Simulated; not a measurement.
# GaHgS: what a guessed cell relaxes into, part 3 of 3

Where does this trial cell of GaHgS go when cell and atoms are let free?

DFT PBE, scalar-relativistic, plane waves, PAW. Earlier steps stand in the parts before.

## (4) Second relaxation, mesh chosen anew

The input, input.yaml:

```yaml
crystal:
  lattice:
    - [4.569361027, -3.0e-09, 0.0]
    - [-2.2846805109, 3.9571827299, 0.0]
    - [0.0, 0.0, 3.7811273478]
  atoms:
    - { symbol: Ga, position: [0.3333333333, 0.6666666667, 0.5] }
    - { symbol: Hg, position: [0.0, 0.0, 0.5] }
    - { symbol: S, position: [0.6666666667, 0.3333333333, 0.0] }
basis:
  ecutwfc: 420
kpoints:
  mp_grid: { grid: [12, 12, 12] }
hamiltonian:
  xc: pbe
scf:
  occupations: { method: gaussian, width: 0.1 }
output:
  forces: true
  stress: true
  eigenvalues: true
  write_density: true
  write_potential: true
  elf: true
  volumetric_format: npy
relax:
  adjacent_minimum: "off"
  f_tol: 0.01
  max_steps: 80
  cell: { stress_tol: 0.05 }
```

Command:

```sh
> dft run input.yaml --threads 1 --pin off --max-ram 2048MiB --backend cpu --events-out ev --progress --plain --runs-dir out
```

Output:

```text
Warning: RAYON_NUM_THREADS=1 ignored (pool sized by the plan → 1); use --threads N
Engine: dft, x86_64-unknown-linux-gnu
Pseudopotentials: kind: paw
Pseudopotential: Ga, paw, valence charge 13, recommended cutoff 420 eV (normal), Ga.paw
Pseudopotential: Hg, paw, valence charge 20, recommended cutoff 420 eV (normal), Hg.paw
Pseudopotential: S, paw, valence charge 6, recommended cutoff 420 eV (normal), S.paw
Functional definition: PBE
  parameter kappa = 0.804
  parameter beta = 0.06672455060314922
  exchange = pbe_x(kappa = kappa, mu = beta*pi^2/3)
  correlation = pbe_c(beta = beta)
Crystal: 3 atoms, lattice volume = 68.370 Å³
Basis set: ecut = 420 eV, 1351 PW (Γ), exchange–correlation on 64×64×54 points (8 copies of the dense FFT grid, shifted against one another)
Bands: 24, of which v1, the nominal top of the filled ones, is band 20 counted from 1 (19 counted from 0)
Symmetry: 12 space group operations
Space group: P-6m2 (ITA 187), of the structure as read, at distance tolerance 4.1e-5 Å
k-points: 133 of 1728 (time reversal used)
Non-local potential: Ga, projectors of the file, l = 0: 2, l = 1: 2, l = 2: 3, l = 3: 1
Non-local potential: Hg, projectors of the file, l = 0: 3, l = 1: 2, l = 2: 2, l = 3: 1
Non-local potential: S, projectors of the file, l = 0: 2, l = 1: 2, l = 2: 2
PAW form: soft (Blöchl's): semilocal exchange-correlation on the pseudo side does not see the compensation charge
PAW one-centre angular grid: Ga, 590 points (default); XC on 64 Gauss nodes
PAW one-centre angular grid: Hg, 590 points (default); XC on 64 Gauss nodes
PAW one-centre angular grid: S, 110 points (default); XC on 64 Gauss nodes
Initial density: superposition of atomic densities (neutral atoms: chi_scale 0, normalization atom), corrected by the library's trained network
Initial wavefunctions: pseudopotential atomic-orbital guess
Functional: x = pbe(κ = 0.804, μ = 0.2195149727645171), c = pbe(β = 0.06672455060314922)
SCF iter   1: F=—  HF=-18497.723893 eV  |F-HF|=—  |Δ(HF+E_count)|=         —  Δρ=4.29e-3  dr2=1.17e-2  ethr=1.77e-3  ⟨swp⟩=5.3  Hψ=13126  notcnv=0
preconditioner: auto → Kerker (q_TF=auto, 2.485 Å⁻¹)  [metal: Δε(μ)=0.005 eV  Ē_g=12.305 eV  σ=0.100 eV  W_gap=0.03  n_scr=20 (ndim 8)  ℏωp=25.0 eV  f_vac=0.000  D(μ)=2.13/eV (n_scr^D=20)]
SCF iter   2: F=—  HF=-18497.722721 eV  |F-HF|=—  |Δ(HF+E_count)|=   1.17e-3  Δρ=2.39e-3  dr2=4.61e-3  ethr=3.00e-5  ⟨swp⟩=1.7  Hψ=4438  notcnv=0
SCF iter   3: F=—  HF=-18497.721471 eV  |F-HF|=—  |Δ(HF+E_count)|=   1.25e-3  Δρ=5.15e-4  dr2=3.30e-4  ethr=1.18e-5  ⟨swp⟩=2.0  Hψ=4549  notcnv=0
SCF iter   4: F=—  HF=-18497.721478 eV  |F-HF|=—  |Δ(HF+E_count)|=   6.77e-6  Δρ=3.64e-4  dr2=1.10e-4  ethr=8.45e-7  ⟨swp⟩=2.0  Hψ=4258  notcnv=0
SCF iter   5: F=—  HF=-18497.721425 eV  |F-HF|=—  |Δ(HF+E_count)|=   5.26e-5  Δρ=1.23e-4  dr2=1.85e-5  ethr=2.82e-7  ⟨swp⟩=2.0  Hψ=4983  notcnv=0
SCF iter   6: F=—  HF=-18497.721484 eV  |F-HF|=—  |Δ(HF+E_count)|=   5.86e-5  Δρ=4.90e-5  dr2=1.94e-6  ethr=4.74e-8  ⟨swp⟩=2.0  Hψ=5225  notcnv=0
SCF iter   7: F=—  HF=-18497.721485 eV  |F-HF|=—  |Δ(HF+E_count)|=   1.23e-6  Δρ=1.88e-5  dr2=2.72e-7  ethr=4.96e-9  ⟨swp⟩=2.0  Hψ=4561  notcnv=0
SCF iter   8: F=-18497.721485 eV  HF=-18497.721485 eV  |F-HF|=8.11e-9  |Δ(HF+E_count)|=   1.99e-7  Δρ=3.86e-6  dr2=1.37e-8  ethr=2.56e-10  ⟨swp⟩=9.6  Hψ=21020  notcnv=0
SCF 1 converged in 8 iterations: F = -18497.721485 eV  dr2 = 1.37e-8
relax step   1: F+E_penalty+E_count = -18497.72148519 eV  Δ(F+E_penalty+E_count) = +0.000e0 eV  max|allowed force component| = 1.604e-16 eV/Å  Δτ_max = 0.0000 Å  P = +0.034 GPa  Ω = 68.370 Å³  (8 SCF iters, dr2 threshold 1.00e-7 eV, accepted)
Crystal: 3 atoms, lattice volume = 68.356 Å³
Initial density: handed on by an earlier stage of this run
Initial wavefunctions: those handed on with the density
iter 1 solved again at ethr=1.18e-7 eV; its pass at ethr=3.10e-3 eV (dr2=4.59e-5 eV) is discarded
SCF iter   1: F=—  HF=-18497.721584 eV  |F-HF|=—  |Δ(HF+E_count)|=         —  Δρ=1.34e-4  dr2=2.37e-5  ethr=1.18e-7  ⟨swp⟩=2.3  Hψ=15728  notcnv=0
preconditioner: auto → Kerker (q_TF=auto, 2.485 Å⁻¹)  [metal: Δε(μ)=0.005 eV  Ē_g=12.285 eV  σ=0.100 eV  W_gap=0.03  n_scr=20 (ndim 8)  ℏωp=25.0 eV  f_vac=0.000  D(μ)=2.25/eV (n_scr^D=20)]
SCF iter   2: F=—  HF=-18497.721635 eV  |F-HF|=—  |Δ(HF+E_count)|=   5.09e-5  Δρ=5.66e-5  dr2=2.86e-6  ethr=6.07e-8  ⟨swp⟩=1.8  Hψ=3583  notcnv=0
SCF iter   3: F=—  HF=-18497.721634 eV  |F-HF|=—  |Δ(HF+E_count)|=   5.61e-7  Δρ=2.32e-5  dr2=3.66e-7  ethr=7.34e-9  ⟨swp⟩=2.1  Hψ=4454  notcnv=0
SCF iter   4: F=—  HF=-18497.721634 eV  |F-HF|=—  |Δ(HF+E_count)|=   4.45e-8  Δρ=1.09e-5  dr2=5.66e-8  ethr=9.37e-10  ⟨swp⟩=2.2  Hψ=4921  notcnv=0
SCF iter   5: F=-18497.721634 eV  HF=-18497.721634 eV  |F-HF|=7.28e-10  |Δ(HF+E_count)|=   1.00e-8  Δρ=3.59e-6  dr2=8.78e-9  ethr=8.75e-11  ⟨swp⟩=7.7  Hψ=19154  notcnv=0
SCF 2 converged in 5 iterations: F = -18497.721634 eV  dr2 = 8.78e-9
relax step   2: F+E_penalty+E_count = -18497.72163433 eV  Δ(F+E_penalty+E_count) = -1.491e-4 eV  max|allowed force component| = 1.789e-16 eV/Å  Δτ_max = 0.0000 Å  P = +0.010 GPa  Ω = 68.356 Å³  energy of the carried Pulay correction = +1.570e-6 eV  (5 SCF iters, dr2 threshold 3.41e-8 eV, accepted)
Crystal: 3 atoms, lattice volume = 68.314 Å³
Basis set: ecut = 420 eV, 1339 PW (Γ), exchange–correlation on 64×64×54 points (8 copies of the dense FFT grid, shifted against one another)
iter 1 solved again at ethr=1.31e-7 eV; its pass at ethr=3.10e-3 eV (dr2=5.13e-5 eV) is discarded
SCF iter   1: F=—  HF=-18497.721642 eV  |F-HF|=—  |Δ(HF+E_count)|=         —  Δρ=1.36e-4  dr2=2.51e-5  ethr=1.31e-7  ⟨swp⟩=2.3  Hψ=15800  notcnv=0
preconditioner: auto → Kerker (q_TF=auto, 2.485 Å⁻¹)  [metal: Δε(μ)=0.009 eV  Ē_g=12.282 eV  σ=0.100 eV  W_gap=0.05  n_scr=20 (ndim 8)  ℏωp=25.0 eV  f_vac=0.000  D(μ)=2.27/eV (n_scr^D=20)]
SCF iter   2: F=—  HF=-18497.721698 eV  |F-HF|=—  |Δ(HF+E_count)|=   5.57e-5  Δρ=5.71e-5  dr2=3.03e-6  ethr=6.44e-8  ⟨swp⟩=1.8  Hψ=3433  notcnv=0
SCF iter   3: F=—  HF=-18497.721694 eV  |F-HF|=—  |Δ(HF+E_count)|=   3.98e-6  Δρ=2.45e-5  dr2=4.56e-7  ethr=7.77e-9  ⟨swp⟩=2.0  Hψ=4342  notcnv=0
SCF iter   4: F=—  HF=-18497.721694 eV  |F-HF|=—  |Δ(HF+E_count)|=   6.53e-8  Δρ=1.14e-5  dr2=7.56e-8  ethr=1.17e-9  ⟨swp⟩=2.0  Hψ=4851  notcnv=0
SCF iter   5: F=—  HF=-18497.721694 eV  |F-HF|=—  |Δ(HF+E_count)|=   6.27e-9  Δρ=4.09e-6  dr2=1.38e-8  ethr=1.94e-10  ⟨swp⟩=2.6  Hψ=5166  notcnv=0
SCF iter   6: F=-18497.721694 eV  HF=-18497.721694 eV  |F-HF|=1.87e-9  |Δ(HF+E_count)|=   2.23e-9  Δρ=1.99e-6  dr2=2.85e-9  ethr=2.75e-11  ⟨swp⟩=7.0  Hψ=17265  notcnv=0
SCF 3 converged in 6 iterations: F = -18497.721694 eV  dr2 = 2.85e-9
relax step   3: F+E_penalty+E_count = -18497.72169398 eV  Δ(F+E_penalty+E_count) = -5.965e-5 eV  max|allowed force component| = 8.635e-17 eV/Å  Δτ_max = 0.0000 Å  P = +0.003 GPa  Ω = 68.314 Å³  energy of the carried Pulay correction = +9.027e-6 eV  (6 SCF iters, dr2 threshold 1.07e-8 eV, accepted)
Initial wavefunctions: pseudopotential atomic-orbital guess (no wavefunctions were taken with the density)
iter 1 solved again at ethr=1.34e-7 eV; its pass at ethr=3.10e-3 eV (dr2=5.24e-5 eV) is discarded
SCF iter   1: F=—  HF=-18497.721564 eV  |F-HF|=—  |Δ(HF+E_count)|=         —  Δρ=9.39e-5  dr2=1.30e-7  ethr=1.34e-7  ⟨swp⟩=3.0  Hψ=21086  notcnv=0
preconditioner: auto → Kerker (q_TF=auto, 2.485 Å⁻¹)  [metal: Δε(μ)=0.008 eV  Ē_g=12.281 eV  σ=0.100 eV  W_gap=0.04  n_scr=20 (ndim 8)  ℏωp=25.0 eV  f_vac=0.000  D(μ)=2.27/eV (n_scr^D=20)]
SCF iter   2: F=—  HF=-18497.721667 eV  |F-HF|=—  |Δ(HF+E_count)|=   1.03e-4  Δρ=4.76e-5  dr2=3.44e-8  ethr=3.33e-10  ⟨swp⟩=2.1  Hψ=5305  notcnv=0
SCF iter   3: F=—  HF=-18497.721683 eV  |F-HF|=—  |Δ(HF+E_count)|=   1.66e-5  Δρ=1.84e-6  dr2=1.21e-9  ethr=8.81e-11  ⟨swp⟩=1.1  Hψ=3323  notcnv=0
SCF iter   4: F=—  HF=-18497.721683 eV  |F-HF|=—  |Δ(HF+E_count)|=   1.20e-8  Δρ=4.24e-7  dr2=2.48e-10  ethr=3.11e-12  ⟨swp⟩=2.0  Hψ=4997  notcnv=0
SCF iter   5: F=—  HF=-18497.721683 eV  |F-HF|=—  |Δ(HF+E_count)|=  2.18e-11  Δρ=2.38e-7  dr2=8.11e-11  ethr=1.00e-12  ⟨swp⟩=2.0  Hψ=3808  notcnv=0
SCF iter   6: F=-18497.721683 eV  HF=-18497.721683 eV  |F-HF|=7.28e-12  |Δ(HF+E_count)|=  1.09e-11  Δρ=1.38e-7  dr2=2.22e-11  ethr=1.00e-12  ⟨swp⟩=5.7  Hψ=13084  notcnv=0
SCF 4 converged in 6 iterations: F = -18497.721683 eV  dr2 = 2.22e-11
relax step   4: F+E_penalty+E_count = -18497.72168342 eV  Δ(F+E_penalty+E_count) = +1.056e-5 eV  max|allowed force component| = 1.203e-16 eV/Å  Δτ_max = 0.0000 Å  P = +0.003 GPa  Ω = 68.314 Å³  stress off target by 3.59e-3 GPa  SCF on the basis re-selected at this cell (its energy is not comparable with the rows above)  (6 SCF iters)
basis re-selected at this cell: Δ(F+E_penalty+E_count) = +1.056e-5 eV, ΔP = -0.000 GPa vs the last step (what re-selecting the basis moved, of the pressure what is left beyond the Pulay correction that the steps carried, after the strain that the cell walked since its last selection, with what the two solves' SCF thresholds leave and, on support functions, any second-order correction that the steps lacked; it is no measure of the basis error at this ecutwfc). This SCF's stress stands 3.59e-3 GPa from its target on what of the cell is left free (relax.cell.stress_tol is 5.00e-2 GPa) and its largest allowed force component is 1.20e-16 eV/Å (relax.f_tol is 1.00e-2 eV/Å): within both
SCF converged after 6 iterations
Free energy (F): -18497.721683 eV
Harris-Foulkes:  -18497.721683 eV  (|F-HF|=7.28e-12)
Internal energy: -18497.710311 eV  (E = F + TS)
E sigma→0 (E₀):  -18497.715997 eV
Entropy (-TS):   -0.011372 eV (-3.791 meV/atom)
Fermi energy:    8.718886 eV
--- Per-component energies (eV) ---
  E_band       = -529.340979
  E_kinetic    = 821.449973
  E_local      = -5288.938982  (includes V_loc(G=0)·N_el)
  E_nonlocal   = 522.900795
  E_hartree    = 2335.928641
  E_xc         = -385.261536
  E_vxc        = -405.495440  (∫ρ·V_xc dr)
  E_paw        = -12529.443502  (= ΣΔE_a)
  E_vpaw       = -851.115477  (= ΣTr[D̂ρ^β])
  E_aug_tail   = 0.000814  (compensation charges beyond the density's cutoff)
  E_ewald      = -3974.346514
  E_smearing   = -0.011372  (= −TS)
  E_closure    = -0.000000  (closes the sum)
  Σ components = -18497.721683   (vs F -18497.721683, Δ=0.00e0)
--- Forces (eV/Å), atoms counted from 1 ---
  atom   1  Ga    -0.00000000    -0.00000000     0.00000000
  atom   2  Hg     0.00000000     0.00000000     0.00000000
  atom   3  S      0.00000000     0.00000000     0.00000000
  max |Σ_I F_I| component: 8.33e-17 eV/Å
--- Stress (GPa, compression-positive) ---
        0.003592      -0.000000       0.000000
       -0.000000       0.003592       0.000000
        0.000000       0.000000       0.001066
  P = ⅓ Tr σ = 0.0027 GPa (0.027 kbar)
--- Band table (eV; the first three rows and the last of 133) ---
  k-point 0: bands = ["-105.9458", "-54.4354", "-54.4354", "-54.3095", "-5.9880", "-5.9405", "-5.9405", "-5.9282", "-5.9282", "-3.4234", "1.5200", "1.6578", "1.6578", "2.3528", "2.3528", "3.0340", "7.2827", "7.2827", "7.6430", "10.2191", "10.6094", "10.6094", "13.9612", "14.9334"]
  k-point 1: bands = ["-105.9458", "-54.4354", "-54.4354", "-54.3096", "-5.9862", "-5.9403", "-5.9403", "-5.9290", "-5.9290", "-3.3835", "1.4924", "1.6646", "1.6646", "2.3367", "2.3367", "3.0373", "7.3091", "7.3091", "7.5814", "10.2951", "10.6755", "10.6755", "13.3924", "15.4582"]
  k-point 2: bands = ["-105.9458", "-54.4354", "-54.4354", "-54.3099", "-5.9814", "-5.9399", "-5.9399", "-5.9312", "-5.9312", "-3.2694", "1.3977", "1.6832", "1.6832", "2.2935", "2.2935", "3.0550", "7.3816", "7.3816", "7.4721", "10.4997", "10.8664", "10.8664", "12.4118", "16.3976"]
  k-point 132: bands = ["-105.9457", "-54.4354", "-54.4354", "-54.3112", "-5.9602", "-5.9557", "-5.9500", "-5.9476", "-5.9412", "-2.5056", "1.4396", "1.8716", "1.9798", "2.2556", "2.3665", "4.8183", "5.3122", "5.3340", "6.2520", "6.6432", "11.7845", "12.3561", "13.1529", "15.8452"]
--- Relaxed structure (3 steps of the walk, 3 accepted, 1 SCFs on fresh bases) ---
  F+E_penalty+E_count = -18497.72168342 eV   max|allowed force component| = 1.203e-16 eV/Å   (the final SCF, on the basis selected at the relaxed cell)
  cell:  # Å, volume = 68.3135 Å³
    - [4.5777929962158845, -3.0066488225468166e-9, 0.0]
    - [-2.288896495504108, 3.9644850294927605, 0.0]
    - [0.0, 0.0, 3.7641217116595556]
  atoms:
    - { symbol: Ga, position: [0.33333333333333337, 0.6666666666666667, 0.5] }
    - { symbol: Hg, position: [-6.892715476567675e-35, 6.489229251133251e-34, 0.5] }
    - { symbol: S, position: [0.6666666666666667, 0.3333333333333334, 0.0] }
```

Run time: 39 s. Hardware: 1 thread of AMD EPYC 9R45 (Zen 5), shared host; peak memory 0.57 GiB.

Step by step:

| step | E - E(step 1) (eV/cell) | largest force component (eV/Å) | pressure (GPa) | volume (Å³) |
| --- | --- | --- | --- | --- |
| 1 | 0.0000 | 0.0000 | 0.03 | 68.37 |
| 2 | -0.0001 | 0.0000 | 0.01 | 68.36 |
| 3 | -0.0002 | 0.0000 | 0.00 | 68.31 |
| 4 | -0.0002 | 0.0000 | 0.00 | 68.31 |

Step 1 is the start. Step 4 repeats the geometry before it on a plane-wave basis chosen anew for that cell, so its energy need not be comparable with the rows above.

|  | before | after | change |
| --- | --- | --- | --- |
| a (Å) | 4.569 | 4.578 | +0.2 % |
| b (Å) | 4.569 | 4.578 | +0.2 % |
| c (Å) | 3.781 | 3.764 | -0.4 % |
| volume (Å³/atom) | 22.79 | 22.77 | -0.1 % |
| shortest distance (Å) | 2.638 | 2.643 | +0.2 % |
| space group (0.01 Å) | P-6m2 | P-6m2 | same |

Forces and stress were held to the start's 12 operations: a distortion of lower symmetry was not tested.

Density in a lattice plane of the grid's cell (edges 4.58 and 4.58 Å, at 0.500 of the third edge), which holds Ga and Hg.

Ten even steps from ' ' (0.06 e/Å³) to '@' (39.28 e/Å³):
```
--::..                                  ....::--
::..                                    ....::::
..                                        ......
                                                
              ..::--::..                        
            ..==%%##--..                        
            --%%@@**::                          
          ..--++==::                            
            ....                                
                                                
                                                
                                                
                                                
                                                
                                                
                                                
........                                        
::::::....                                    ..
----::....                                  ..::
==--::..                                  ..::--
```
Columns run along the first of these edges and rows up along the second, over one cell in 24 and 20 even steps from the bottom left corner. Atoms in the plane (fractional): Ga at (0.33, 0.67), Hg at (1.00, 0.00).

ELF in the same plane.

Ten even steps from '0' (0.05) to '9' (0.77):
```
876543333333333333345678
665433333333333333455667
554333333323333333445666
433333322111233333344555
333333210001233333333333
233332001001233332222222
233321012002333322121212
233320000013332111101111
223321001233221000000001
223332223332210000000001
233333333322100000000001
233333333211000000000001
233333332110000000000001
233333322100000000000012
334443322100000000000122
455544322100000000001233
566654332100000000112345
676655322100000001123456
887654322111001112234567
987654322222222222345678
```
Columns run along the first of these edges and rows up along the second, over one cell in 24 and 20 even steps from the bottom left corner. Atoms in the plane (fractional): Ga at (0.33, 0.67), Hg at (1.00, 0.00).

Both are smooth fields of the valence electrons: close to the nuclei they are not physical.

Maxima of ELF outside the ion cores: 0.88 in the shell around S, 0.8 Å from S.

## (5) Summary of results

This closing draws on all 3 parts. Changes of volume or cell count from the first structure of part 1.

| quantity | value |
| --- | --- |
| symmetry at the end (tolerance 0.05 Å) | space group P-6m2 (No. 187) |
| conventional cell | a = 4.578 Å, b = 4.578 Å, c = 3.764 Å, α = 90.00°, β = 90.00°, γ = 120.00° |
| volume | 22.77 Å³/atom |
| energy over the elements | +0.27 eV/atom |
| gap on the mesh | none (metal) |

**Reading.** The space group P-6m2 (No. 187) is kept, and the volume per atom shrinks by 8.7 % from the first guess. With a positive formation energy it can't be a ground state. No finished test with a distortion of lower symmetry is shown, so the end may be a saddle point. The runs treat Hg without spin-orbit coupling. Spin polarisation is off in the runs that give these values; a magnetic solution could lie lower.
